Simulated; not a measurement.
# Re3B: response to strain, displacements and fields, part 3 of 3

The task, for Re3B: relax to small forces and stress, compute the phonons at Γ and, if it has a gap, its response to an electric field, read the electric field gradients at the nuclei and get the elastic tensor.

DFT LDA, scalar-relativistic, plane waves, PAW. The steps go on from the part before.

### 5 Strained cells: the elastic tensor

input.yaml

```yaml
crystal:
  lattice:
    - [1.4336386298, -4.6388544802, 0.0]
    - [1.4336386298, 4.6388544802, 0.0]
    - [0.0, 0.0, 7.2390953555]
  atoms:
    - { symbol: Re, position: [0.5753624825, 0.4246375175, 0.25] }
    - { symbol: Re, position: [0.4246375175, 0.5753624825, 0.75] }
    - { symbol: Re, position: [0.8667395081, 0.1332604919, 0.0645751912] }
    - { symbol: Re, position: [0.1332604919, 0.8667395081, 0.5645751912] }
    - { symbol: Re, position: [0.1332604919, 0.8667395081, 0.9354248088] }
    - { symbol: Re, position: [0.8667395081, 0.1332604919, 0.4354248088] }
    - { symbol: B, position: [0.2546223748, 0.7453776252, 0.25] }
    - { symbol: B, position: [0.7453776252, 0.2546223748, 0.75] }
basis:
  ecutwfc: 420
kpoints:
  mp_grid: { grid: [12, 12, 6] }
hamiltonian:
  xc: lda
scf:
  occupations: { method: fermi_dirac, width: 0.15 }
output:
  forces: true
  stress: true
  eigenvalues: true
elastic:
  mode: relaxed_ion
  amplitude: 0.005
  stencil: two_point
```

Command:

```
$ dft run input.yaml --threads 2 --pin off --max-ram 6144MiB --backend cpu --events-out ev --progress --plain --runs-dir out
```

The program printed:

```text
Warning: RAYON_NUM_THREADS=2 ignored (pool sized by the plan → 2); use --threads N
band count auto-derived: 63 (N_el = 96.0; filled up to band 48; 58 by the electrons, moments and atoms)
[... 7 set-up lines as earlier in the session ...]
Crystal: 8 atoms, lattice volume = 96.286 Å³
Basis set: ecut = 420 eV, 1879 PW (Γ)
Bands: 63, of which v1, the nominal top of the filled ones, is band 48 counted from 1 (47 counted from 0)
[... 2 set-up lines as earlier in the session ...]
k-points: 172 of 864
[... 10 set-up lines as earlier in the session ...]
SCF iter   1: F=—  HF=-63947.384418 eV  |F-HF|=—  |Δ(HF+E_count)|=         —  Δρ=1.01e-2  dr2=7.52e-2  ethr=1.77e-3  ⟨swp⟩=5.2  Hψ=39263  notcnv=0  defer=16
preconditioner: auto → Kerker (q_TF=auto, 2.727 Å⁻¹)  [metal: Δε(μ)=0.008 eV  Ē_g=7.554 eV  σ=0.150 eV  W_gap=0.01  n_scr=30 (ndim 8)  ℏωp=26.2 eV  f_vac=0.000  D(μ)=4.29/eV (n_scr^D=30)]
SCF iter   2: F=—  HF=-63947.377406 eV  |F-HF|=—  |Δ(HF+E_count)|=   7.01e-3  Δρ=5.87e-3  dr2=2.78e-2  ethr=7.84e-5  ⟨swp⟩=1.0  Hψ=12563  notcnv=0  defer=16
SCF iter   3: F=—  HF=-63947.372288 eV  |F-HF|=—  |Δ(HF+E_count)|=   5.12e-3  Δρ=5.30e-4  dr2=2.66e-4  ethr=2.90e-5  ⟨swp⟩=2.0  Hψ=14798  notcnv=0  defer=16
SCF iter   4: F=—  HF=-63947.372236 eV  |F-HF|=—  |Δ(HF+E_count)|=   5.24e-5  Δρ=7.95e-5  dr2=2.80e-6  ethr=2.77e-7  ⟨swp⟩=2.0  Hψ=14966  notcnv=0  defer=16
SCF iter   5: F=—  HF=-63947.372238 eV  |F-HF|=—  |Δ(HF+E_count)|=   2.44e-6  Δρ=2.11e-5  dr2=4.74e-7  ethr=2.92e-9  ⟨swp⟩=2.4  Hψ=16172  notcnv=0  defer=16
SCF iter   6: F=—  HF=-63947.372238 eV  |F-HF|=—  |Δ(HF+E_count)|=   9.78e-8  Δρ=4.69e-6  dr2=2.81e-8  ethr=4.94e-10  ⟨swp⟩=2.0  Hψ=13991  notcnv=0  defer=16
SCF iter   7: F=—  HF=-63947.372238 eV  |F-HF|=—  |Δ(HF+E_count)|=   7.93e-9  Δρ=7.56e-7  dr2=9.85e-10  ethr=2.93e-11  ⟨swp⟩=2.0  Hψ=14240  notcnv=0  defer=16
SCF iter   8: F=—  HF=-63947.372238 eV  |F-HF|=—  |Δ(HF+E_count)|=  2.33e-10  Δρ=1.08e-7  dr2=1.24e-11  ethr=1.03e-12  ⟨swp⟩=2.0  Hψ=14781  notcnv=0  defer=16
SCF iter   9: F=—  HF=-63947.372238 eV  |F-HF|=—  |Δ(HF+E_count)|=    0.00e0  Δρ=1.67e-8  dr2=2.32e-13  ethr=1.30e-14 (applied; sched 1.00e-12)  ⟨swp⟩=2.0  Hψ=15883  notcnv=0  defer=69
SCF iter  10: F=-63947.372238 eV  HF=-63947.372238 eV  |F-HF|=3.64e-11  |Δ(HF+E_count)|=    0.00e0  Δρ=2.54e-9  dr2=7.29e-15  ethr=1.00e-12  ⟨swp⟩=5.7  Hψ=33224  notcnv=0
SCF 1 converged in 10 iterations: F = -63947.372238 eV  dr2 = 7.29e-15
relax step   1: F+E_penalty+E_count = -63947.37223789 eV  Δ(F+E_penalty+E_count) = +0.000e0 eV  max|allowed force component| = 2.439e-4 eV/Å  Δτ_max = 0.0000 Å  (10 SCF iters, accepted)
[... 2 set-up lines as earlier in the session ...]
iter 1 solved again at ethr=5.13e-8 eV; its pass at ethr=3.10e-3 eV (dr2=4.93e-5 eV) is discarded
SCF iter   1: F=—  HF=-63947.372241 eV  |F-HF|=—  |Δ(HF+E_count)|=         —  Δρ=7.19e-5  dr2=9.48e-6  ethr=5.13e-8  ⟨swp⟩=3.5  Hψ=64043  notcnv=0
preconditioner: auto → Kerker (q_TF=auto, 2.727 Å⁻¹)  [metal: Δε(μ)=0.019 eV  Ē_g=7.569 eV  σ=0.150 eV  W_gap=0.03  n_scr=30 (ndim 8)  ℏωp=26.2 eV  f_vac=0.000  D(μ)=4.29/eV (n_scr^D=30)]
SCF iter   2: F=—  HF=-63947.372239 eV  |F-HF|=—  |Δ(HF+E_count)|=   2.48e-6  Δρ=3.81e-5  dr2=3.08e-6  ethr=9.87e-9  ⟨swp⟩=1.5  Hψ=12612  notcnv=0
SCF iter   3: F=—  HF=-63947.372238 eV  |F-HF|=—  |Δ(HF+E_count)|=   7.57e-7  Δρ=4.98e-6  dr2=4.51e-8  ethr=3.21e-9  ⟨swp⟩=2.0  Hψ=14981  notcnv=0
SCF iter   4: F=—  HF=-63947.372238 eV  |F-HF|=—  |Δ(HF+E_count)|=   1.77e-8  Δρ=9.15e-7  dr2=6.50e-10  ethr=4.70e-11  ⟨swp⟩=2.0  Hψ=14999  notcnv=0
SCF iter   5: F=—  HF=-63947.372238 eV  |F-HF|=—  |Δ(HF+E_count)|=  1.60e-10  Δρ=1.99e-7  dr2=4.97e-11  ethr=6.77e-13 (applied; sched 1.00e-12)  ⟨swp⟩=2.0  Hψ=15711  notcnv=0
SCF iter   6: F=—  HF=-63947.372238 eV  |F-HF|=—  |Δ(HF+E_count)|=  2.91e-11  Δρ=2.65e-8  dr2=7.48e-13  ethr=5.18e-14 (applied; sched 1.00e-12)  ⟨swp⟩=2.0  Hψ=14618  notcnv=0
SCF iter   7: F=-63947.372238 eV  HF=-63947.372238 eV  |F-HF|=7.28e-12  |Δ(HF+E_count)|=    0.00e0  Δρ=3.97e-9  dr2=1.58e-14  ethr=1.00e-12  ⟨swp⟩=4.0  Hψ=34023  notcnv=0
SCF 2 converged in 7 iterations: F = -63947.372238 eV  dr2 = 1.58e-14
relax step   2: F+E_penalty+E_count = -63947.37223789 eV  Δ(F+E_penalty+E_count) = -3.143e-9 eV  max|allowed force component| = 1.108e-4 eV/Å  Δτ_max = 0.0000 Å  (7 SCF iters, accepted)
[... 1 set-up line as earlier in the session ...]
iter 1 solved again at ethr=1.24e-12 eV; its pass at ethr=3.10e-3 eV (dr2=1.19e-9 eV) is discarded
SCF iter   1: F=—  HF=-63947.372238 eV  |F-HF|=—  |Δ(HF+E_count)|=         —  Δρ=1.26e-6  dr2=1.01e-9  ethr=1.24e-12  ⟨swp⟩=3.1  Hψ=45370  notcnv=0
SCF iter   2: F=—  HF=-63947.372238 eV  |F-HF|=—  |Δ(HF+E_count)|=  2.33e-10  Δρ=7.27e-7  dr2=3.65e-10  ethr=1.05e-12  ⟨swp⟩=1.0  Hψ=10769  notcnv=0
SCF iter   3: F=—  HF=-63947.372238 eV  |F-HF|=—  |Δ(HF+E_count)|=  9.46e-11  Δρ=7.00e-8  dr2=2.92e-12  ethr=3.81e-13 (applied; sched 1.00e-12)  ⟨swp⟩=2.1  Hψ=14795  notcnv=0
iter 4 did not close the SCF: its close was put off for the readings that it lacked (scf_convergence_deferred on its scf_iter line)
SCF iter   4: F=-63947.372238 eV  HF=-63947.372238 eV  |F-HF|=2.18e-11  |Δ(HF+E_count)|=  1.46e-11  Δρ=7.91e-9  dr2=4.04e-14  ethr=3.04e-15 (applied; sched 1.00e-12)  ⟨swp⟩=2.0  Hψ=14925  notcnv=0
iter 5 did not close the SCF: its close was put off for the readings that it lacked (scf_convergence_deferred on its scf_iter line)
SCF iter   5: F=-63947.372238 eV  HF=-63947.372238 eV  |F-HF|=1.46e-11  |Δ(HF+E_count)|=  7.28e-12  Δρ=1.66e-9  dr2=3.23e-15  ethr=1.04e-16 (applied; sched 1.00e-12)  ⟨swp⟩=1.3  Hψ=10954  notcnv=0
iter 6 did not close the SCF: its close was put off for the readings that it lacked (scf_convergence_deferred on its scf_iter line)
SCF iter   6: F=-63947.372238 eV  HF=-63947.372238 eV  |F-HF|=1.46e-11  |Δ(HF+E_count)|=  7.28e-12  Δρ=2.84e-10  dr2=8.52e-17  ethr=1.04e-16 (applied; sched 1.00e-12)  ⟨swp⟩=1.0  Hψ=10769  notcnv=0
iter 7 did not close the SCF: its close was put off for the readings that it lacked (scf_convergence_deferred on its scf_iter line)
SCF iter   7: F=-63947.372238 eV  HF=-63947.372238 eV  |F-HF|=0.00e0  |Δ(HF+E_count)|=  1.46e-11  Δρ=5.45e-11  dr2=2.09e-18  ethr=1.04e-16 (applied; sched 1.00e-12)  ⟨swp⟩=1.0  Hψ=10769  notcnv=0
SCF iter   8: F=-63947.372238 eV  HF=-63947.372238 eV  |F-HF|=2.91e-11  |Δ(HF+E_count)|=  2.18e-11  Δρ=1.13e-11  dr2=1.12e-19  ethr=1.00e-12  ⟨swp⟩=1.0  Hψ=22293  notcnv=0
SCF 3 converged in 8 iterations: F = -63947.372238 eV  dr2 = 1.12e-19
relax step   3: F+E_penalty+E_count = -63947.37223789 eV  Δ(F+E_penalty+E_count) = -2.998e-9 eV  max|allowed force component| = 2.202e-5 eV/Å  Δτ_max = 0.0000 Å  (8 SCF iters, accepted)
[... from here on, the SCF cycles and remarks between the steps are left out ...]
relax step   1: F+E_penalty+E_count = -63947.36716289 eV  Δ(F+E_penalty+E_count) = +0.000e0 eV  max|allowed force component| = 3.712e-2 eV/Å  Δτ_max = 0.0000 Å  (9 SCF iters, accepted)
relax step   2: F+E_penalty+E_count = -63947.36729238 eV  Δ(F+E_penalty+E_count) = -1.295e-4 eV  max|allowed force component| = 7.165e-3 eV/Å  Δτ_max = 0.0012 Å  (8 SCF iters, accepted)
relax step   3: F+E_penalty+E_count = -63947.36729768 eV  Δ(F+E_penalty+E_count) = -5.307e-6 eV  max|allowed force component| = 2.817e-4 eV/Å  Δτ_max = 0.0003 Å  (7 SCF iters, accepted)
relax step   4: F+E_penalty+E_count = -63947.36729769 eV  Δ(F+E_penalty+E_count) = -9.641e-9 eV  max|allowed force component| = 4.078e-5 eV/Å  Δτ_max = 0.0000 Å  (9 SCF iters, accepted)
relax step   1: F+E_penalty+E_count = -63947.36726653 eV  Δ(F+E_penalty+E_count) = +0.000e0 eV  max|allowed force component| = 3.594e-2 eV/Å  Δτ_max = 0.0000 Å  (9 SCF iters, accepted)
relax step   2: F+E_penalty+E_count = -63947.36739966 eV  Δ(F+E_penalty+E_count) = -1.331e-4 eV  max|allowed force component| = 1.027e-3 eV/Å  Δτ_max = 0.0015 Å  (8 SCF iters, accepted)
relax step   3: F+E_penalty+E_count = -63947.36739985 eV  Δ(F+E_penalty+E_count) = -1.958e-7 eV  max|allowed force component| = 1.657e-5 eV/Å  Δτ_max = 0.0001 Å  (10 SCF iters, accepted)
relax step   1: F+E_penalty+E_count = -63947.36709701 eV  Δ(F+E_penalty+E_count) = +0.000e0 eV  max|allowed force component| = 4.680e-2 eV/Å  Δτ_max = 0.0000 Å  (9 SCF iters, accepted)
relax step   2: F+E_penalty+E_count = -63947.36741482 eV  Δ(F+E_penalty+E_count) = -3.178e-4 eV  max|allowed force component| = 8.889e-3 eV/Å  Δτ_max = 0.0038 Å  (8 SCF iters, accepted)
relax step   3: F+E_penalty+E_count = -63947.36742620 eV  Δ(F+E_penalty+E_count) = -1.137e-5 eV  max|allowed force component| = 4.157e-4 eV/Å  Δτ_max = 0.0005 Å  (7 SCF iters, accepted)
relax step   4: F+E_penalty+E_count = -63947.36742622 eV  Δ(F+E_penalty+E_count) = -2.787e-8 eV  max|allowed force component| = 4.002e-5 eV/Å  Δτ_max = 0.0000 Å  (10 SCF iters, accepted)
relax step   1: F+E_penalty+E_count = -63947.36717953 eV  Δ(F+E_penalty+E_count) = +0.000e0 eV  max|allowed force component| = 4.449e-2 eV/Å  Δτ_max = 0.0000 Å  (9 SCF iters, accepted)
relax step   2: F+E_penalty+E_count = -63947.36749742 eV  Δ(F+E_penalty+E_count) = -3.179e-4 eV  max|allowed force component| = 2.965e-3 eV/Å  Δτ_max = 0.0041 Å  (8 SCF iters, accepted)
relax step   3: F+E_penalty+E_count = -63947.36749814 eV  Δ(F+E_penalty+E_count) = -7.213e-7 eV  max|allowed force component| = 8.748e-5 eV/Å  Δτ_max = 0.0001 Å  (10 SCF iters, accepted)
relax step   4: F+E_penalty+E_count = -63947.36749814 eV  Δ(F+E_penalty+E_count) = -1.419e-9 eV  max|allowed force component| = 6.252e-6 eV/Å  Δτ_max = 0.0000 Å  (9 SCF iters, accepted)
relax step   1: F+E_penalty+E_count = -63947.36707277 eV  Δ(F+E_penalty+E_count) = +0.000e0 eV  max|allowed force component| = 5.174e-2 eV/Å  Δτ_max = 0.0000 Å  (9 SCF iters, accepted)
relax step   2: F+E_penalty+E_count = -63947.36760496 eV  Δ(F+E_penalty+E_count) = -5.322e-4 eV  max|allowed force component| = 7.800e-3 eV/Å  Δτ_max = 0.0049 Å  (8 SCF iters, accepted)
relax step   3: F+E_penalty+E_count = -63947.36761003 eV  Δ(F+E_penalty+E_count) = -5.064e-6 eV  max|allowed force component| = 4.894e-4 eV/Å  Δτ_max = 0.0003 Å  (7 SCF iters, accepted)
relax step   4: F+E_penalty+E_count = -63947.36761005 eV  Δ(F+E_penalty+E_count) = -2.146e-8 eV  max|allowed force component| = 3.331e-5 eV/Å  Δτ_max = 0.0000 Å  (9 SCF iters, accepted)
relax step   1: F+E_penalty+E_count = -63947.36722003 eV  Δ(F+E_penalty+E_count) = +0.000e0 eV  max|allowed force component| = 4.966e-2 eV/Å  Δτ_max = 0.0000 Å  (9 SCF iters, accepted)
relax step   2: F+E_penalty+E_count = -63947.36774997 eV  Δ(F+E_penalty+E_count) = -5.299e-4 eV  max|allowed force component| = 4.334e-3 eV/Å  Δτ_max = 0.0048 Å  (8 SCF iters, accepted)
relax step   3: F+E_penalty+E_count = -63947.36775229 eV  Δ(F+E_penalty+E_count) = -2.323e-6 eV  max|allowed force component| = 2.010e-4 eV/Å  Δτ_max = 0.0003 Å  (11 SCF iters, accepted)
relax step   4: F+E_penalty+E_count = -63947.36775230 eV  Δ(F+E_penalty+E_count) = -3.231e-9 eV  max|allowed force component| = 1.479e-5 eV/Å  Δτ_max = 0.0000 Å  (9 SCF iters, accepted)
relax step   1: F+E_penalty+E_count = -63947.37121419 eV  Δ(F+E_penalty+E_count) = +0.000e0 eV  max|allowed force component| = 4.256e-2 eV/Å  Δτ_max = 0.0000 Å  (9 SCF iters, accepted)
relax step   2: F+E_penalty+E_count = -63947.37203812 eV  Δ(F+E_penalty+E_count) = -8.239e-4 eV  max|allowed force component| = 2.967e-2 eV/Å  Δτ_max = 0.0052 Å  (8 SCF iters, accepted)
relax step   3: F+E_penalty+E_count = -63947.37269005 eV  Δ(F+E_penalty+E_count) = -6.519e-4 eV  max|allowed force component| = 1.083e-2 eV/Å  Δτ_max = 0.0085 Å  (8 SCF iters, accepted)
relax step   4: F+E_penalty+E_count = -63947.37272153 eV  Δ(F+E_penalty+E_count) = -3.148e-5 eV  max|allowed force component| = 3.931e-3 eV/Å  Δτ_max = 0.0015 Å  (8 SCF iters, accepted)
relax step   5: F+E_penalty+E_count = -63947.37272347 eV  Δ(F+E_penalty+E_count) = -1.936e-6 eV  max|allowed force component| = 5.403e-4 eV/Å  Δτ_max = 0.0002 Å  (7 SCF iters, accepted)
relax step   6: F+E_penalty+E_count = -63947.37272348 eV  Δ(F+E_penalty+E_count) = -1.489e-8 eV  max|allowed force component| = 2.010e-4 eV/Å  Δτ_max = 0.0000 Å  (10 SCF iters, accepted)
relax step   7: F+E_penalty+E_count = -63947.37272348 eV  Δ(F+E_penalty+E_count) = -2.285e-9 eV  max|allowed force component| = 1.820e-5 eV/Å  Δτ_max = 0.0000 Å  (8 SCF iters, accepted)
relax step   1: F+E_penalty+E_count = -63947.37121419 eV  Δ(F+E_penalty+E_count) = +0.000e0 eV  max|allowed force component| = 4.256e-2 eV/Å  Δτ_max = 0.0000 Å  (9 SCF iters, accepted)
relax step   2: F+E_penalty+E_count = -63947.37271527 eV  Δ(F+E_penalty+E_count) = -1.501e-3 eV  max|allowed force component| = 8.346e-3 eV/Å  Δτ_max = 0.0153 Å  (9 SCF iters, accepted)
relax step   3: F+E_penalty+E_count = -63947.37272290 eV  Δ(F+E_penalty+E_count) = -7.629e-6 eV  max|allowed force component| = 2.338e-3 eV/Å  Δτ_max = 0.0005 Å  (7 SCF iters, accepted)
relax step   4: F+E_penalty+E_count = -63947.37272347 eV  Δ(F+E_penalty+E_count) = -5.761e-7 eV  max|allowed force component| = 2.450e-4 eV/Å  Δτ_max = 0.0001 Å  (6 SCF iters, accepted)
relax step   5: F+E_penalty+E_count = -63947.37272347 eV  Δ(F+E_penalty+E_count) = +1.746e-10 eV  max|allowed force component| = 3.134e-4 eV/Å  Δτ_max = 0.0000 Å  (10 SCF iters, rejected (line search))
relax step   6: F+E_penalty+E_count = -63947.37272348 eV  Δ(F+E_penalty+E_count) = -1.081e-8 eV  max|allowed force component| = 2.180e-5 eV/Å  Δτ_max = 0.0000 Å  (9 SCF iters, accepted)
relax step   1: F+E_penalty+E_count = -63947.37020046 eV  Δ(F+E_penalty+E_count) = +0.000e0 eV  max|allowed force component| = 1.999e-2 eV/Å  Δτ_max = 0.0000 Å  (8 SCF iters, accepted)
relax step   2: F+E_penalty+E_count = -63947.37023180 eV  Δ(F+E_penalty+E_count) = -3.134e-5 eV  max|allowed force component| = 6.740e-3 eV/Å  Δτ_max = 0.0012 Å  (7 SCF iters, accepted)
SCF iter   1: F=—  HF=-63947.370236 eV  |F-HF|=—  |Δ(HF+E_count)|=         —  Δρ=3.80e-5  dr2=5.56e-7  ethr=5.78e-9  ⟨swp⟩=5.9  Hψ=46565  notcnv=0  defer=1
SCF iter   2: F=—  HF=-63947.370236 eV  |F-HF|=—  |Δ(HF+E_count)|=   1.27e-7  Δρ=2.15e-5  dr2=1.95e-7  ethr=5.80e-10  ⟨swp⟩=1.0  Hψ=17666  notcnv=0  defer=1
SCF iter   3: F=—  HF=-63947.370236 eV  |F-HF|=—  |Δ(HF+E_count)|=   6.40e-8  Δρ=1.90e-6  dr2=1.89e-9  ethr=2.03e-10  ⟨swp⟩=2.4  Hψ=26050  notcnv=0  defer=1
SCF iter   4: F=—  HF=-63947.370236 eV  |F-HF|=—  |Δ(HF+E_count)|=  6.04e-10  Δρ=1.96e-7  dr2=2.65e-11  ethr=1.97e-12  ⟨swp⟩=2.1  Hψ=20619  notcnv=0  defer=1
SCF iter   5: F=—  HF=-63947.370236 eV  |F-HF|=—  |Δ(HF+E_count)|=  1.46e-11  Δρ=3.84e-8  dr2=7.06e-13  ethr=2.76e-14 (applied; sched 1.00e-12)  ⟨swp⟩=2.0  Hψ=21561  notcnv=0  defer=18
iter 6 did not close the SCF: its close was put off for the readings that it lacked (scf_convergence_deferred on its scf_iter line)
SCF iter   6: F=-63947.370236 eV  HF=-63947.370236 eV  |F-HF|=7.28e-12  |Δ(HF+E_count)|=  7.28e-12  Δρ=4.43e-9  dr2=9.10e-15  ethr=7.36e-16 (applied; sched 1.00e-12)  ⟨swp⟩=2.6  Hψ=25235  notcnv=0  defer=93
iter 7 did not close the SCF: its close was put off for the readings that it lacked (scf_convergence_deferred on its scf_iter line)
SCF iter   7: F=-63947.370236 eV  HF=-63947.370236 eV  |F-HF|=1.46e-11  |Δ(HF+E_count)|=  7.28e-12  Δρ=4.76e-10  dr2=1.73e-16  ethr=1.04e-16 (applied; sched 1.00e-12)  ⟨swp⟩=1.0  Hψ=15153  notcnv=0  defer=93
iter 8 did not close the SCF: its close was put off for the readings that it lacked (scf_convergence_deferred on its scf_iter line)
SCF iter   8: F=-63947.370236 eV  HF=-63947.370236 eV  |F-HF|=2.18e-11  |Δ(HF+E_count)|=  7.28e-12  Δρ=1.01e-10  dr2=1.60e-17  ethr=1.04e-16 (applied; sched 1.00e-12)  ⟨swp⟩=1.0  Hψ=15153  notcnv=0  defer=93
iter 9 did not close the SCF: its close was put off for the readings that it lacked (scf_convergence_deferred on its scf_iter line)
SCF iter   9: F=-63947.370236 eV  HF=-63947.370236 eV  |F-HF|=1.46e-11  |Δ(HF+E_count)|=  7.28e-12  Δρ=2.11e-11  dr2=2.99e-19  ethr=1.04e-16 (applied; sched 1.00e-12)  ⟨swp⟩=1.0  Hψ=15153  notcnv=0  defer=93
SCF iter  10: F=-63947.370236 eV  HF=-63947.370236 eV  |F-HF|=7.28e-12  |Δ(HF+E_count)|=    0.00e0  Δρ=7.03e-12  dr2=7.38e-20  ethr=1.00e-12  ⟨swp⟩=1.0  Hψ=31367  notcnv=0
SCF 51 converged in 10 iterations: F = -63947.370236 eV  dr2 = 7.38e-20
relax step   3: F+E_penalty+E_count = -63947.37023582 eV  Δ(F+E_penalty+E_count) = -4.023e-6 eV  max|allowed force component| = 3.459e-5 eV/Å  Δτ_max = 0.0003 Å  (10 SCF iters, accepted)
iter 1 solved again at ethr=1.00e-12 eV; its pass at ethr=3.10e-3 eV (dr2=3.97e-15 eV) is discarded
SCF iter   1: F=—  HF=-63947.370236 eV  |F-HF|=—  |Δ(HF+E_count)|=         —  Δρ=4.01e-11  dr2=6.22e-19  ethr=1.00e-12  ⟨swp⟩=2.3  Hψ=57528  notcnv=0
iter 2 did not close the SCF: its close was put off for the readings that it lacked (scf_convergence_deferred on its scf_iter line)
SCF iter   2: F=-63947.370236 eV  HF=-63947.370236 eV  |F-HF|=2.18e-11  |Δ(HF+E_count)|=  1.46e-11  Δρ=1.79e-11  dr2=1.11e-19  ethr=1.04e-16 (applied; sched 1.00e-12)  ⟨swp⟩=2.1  Hψ=25776  notcnv=0  defer=1
iter 3 did not close the SCF: its close was put off for the readings that it lacked (scf_convergence_deferred on its scf_iter line)
SCF iter   3: F=-63947.370236 eV  HF=-63947.370236 eV  |F-HF|=0.00e0  |Δ(HF+E_count)|=  1.46e-11  Δρ=1.23e-11  dr2=5.83e-20  ethr=1.04e-16 (applied; sched 1.00e-12)  ⟨swp⟩=1.0  Hψ=15248  notcnv=0
iter 4 did not close the SCF: its close was put off for the readings that it lacked (scf_convergence_deferred on its scf_iter line)
SCF iter   4: F=-63947.370236 eV  HF=-63947.370236 eV  |F-HF|=1.46e-11  |Δ(HF+E_count)|=  7.28e-12  Δρ=2.77e-12  dr2=4.88e-21  ethr=1.04e-16 (applied; sched 1.00e-12)  ⟨swp⟩=1.0  Hψ=15246  notcnv=0
iter 5 did not close the SCF: its close was put off for the readings that it lacked (scf_convergence_deferred on its scf_iter line)
SCF iter   5: F=-63947.370236 eV  HF=-63947.370236 eV  |F-HF|=7.28e-12  |Δ(HF+E_count)|=  2.91e-11  Δρ=2.36e-12  dr2=1.53e-21  ethr=1.04e-16 (applied; sched 1.00e-12)  ⟨swp⟩=1.0  Hψ=15246  notcnv=0
SCF iter   6: F=-63947.370236 eV  HF=-63947.370236 eV  |F-HF|=1.46e-11  |Δ(HF+E_count)|=  5.09e-11  Δρ=1.01e-12  dr2=4.96e-22  ethr=1.00e-12  ⟨swp⟩=1.0  Hψ=31460  notcnv=0
SCF 52 converged in 6 iterations: F = -63947.370236 eV  dr2 = 4.96e-22
iter 1 solved again at ethr=3.50e-5 eV; its pass at ethr=3.10e-3 eV (dr2=3.36e-2 eV) is discarded
SCF iter   1: F=—  HF=-63947.385837 eV  |F-HF|=—  |Δ(HF+E_count)|=         —  Δρ=7.07e-3  dr2=3.36e-2  ethr=3.50e-5  ⟨swp⟩=2.0  Hψ=73726  notcnv=0
SCF iter   2: F=—  HF=-63947.374426 eV  |F-HF|=—  |Δ(HF+E_count)|=   1.14e-2  Δρ=3.55e-3  dr2=9.39e-3  ethr=3.50e-5  ⟨swp⟩=1.0  Hψ=15246  notcnv=0
Step cancelled. What follows is not a result of the run: it is the report of the last solve that finished, which converged after 6 SCF iterations.
Free energy (F): -63947.370236 eV
Harris-Foulkes:  -63947.370236 eV  (|F-HF|=1.46e-11)
Internal energy: -63947.053160 eV  (E = F + TS)
E sigma→0 (E₀):  -63947.211698 eV
Entropy (-TS):   -0.317076 eV (-39.634 meV/atom)
Fermi energy:    23.884880 eV
--- Per-component energies (eV) ---
  E_band       = -396.296476
  E_kinetic    = 3366.363505
  E_local      = -4694.902726  (includes V_loc(G=0)·N_el)
  E_nonlocal   = 346.406714
  E_hartree    = 1698.757962
  E_xc         = -2477.424937
  E_vxc        = -1914.817127  (∫ρ·V_xc dr)
  E_paw        = -50556.204808  (= ΣΔE_a)
  E_vpaw       = -896.862306  (= ΣTr[D̂ρ^β])
  E_aug_tail   = -0.000460  (compensation charges beyond the density's cutoff)
  E_ewald      = -11632.054535
  E_core_change = 2.006125  (= ΣΔE_core)
  E_smearing   = -0.317076  (= −TS)
  E_closure    = 0.000000  (closes the sum)
  Σ components = -63947.370236   (vs F -63947.370236, Δ=0.00e0)
--- Forces (eV/Å), atoms counted from 1 ---
  atom   1  Re     0.00000000    -0.00002134     0.00000000
  atom   2  Re     0.00000000     0.00002134    -0.00000000
  atom   3  Re     0.00000081    -0.00003459     0.00002222
  atom   4  Re     0.00000081     0.00003459     0.00002222
  atom   5  Re    -0.00000081     0.00003459    -0.00002222
  atom   6  Re    -0.00000081    -0.00003459    -0.00002222
  atom   7  B      0.00000000     0.00002942    -0.00000000
  atom   8  B      0.00000000    -0.00002942     0.00000000
  max |Σ_I F_I| component: 3.39e-21 eV/Å
--- Stress (GPa, compression-positive) ---
        0.003764       0.000000       1.336394
        0.000000      -0.000623       0.000000
        1.336394       0.000000       0.017263
  P = ⅓ Tr σ = 0.0068 GPa (0.068 kbar)
End of that report.
Error: SIGTERM received: cancelled by the caller after 2 completed SCF iterations
```

It took 51 min on 2 threads of Intel Xeon at 2.50GHz (Skylake/Cascade Lake), shared host.

It was stopped at the time limit.

### 6 Outcome

The summary covers parts 1 to 3.

| quantity | value |
| --- | --- |
| optical modes at Γ | 87 to 672 cm⁻¹ |
| largest V_zz, in size | 10.49 ×10²¹ V/m² at Re |

1 run did not end normally (timeout), so the aim is met only in part. No zone-centre mode is imaginary. That tests stability at Γ alone. Re1 feels the strongest gradient, 10.49 ×10²¹ V/m². η reaches 0.96, at a site without such an axis as would force it to zero. Spin-orbit coupling is left out, which matters for gradients at heavy nuclei. The runs treat Re without spin-orbit coupling. In a metal such response values depend on mesh and smearing, which were not converged here.
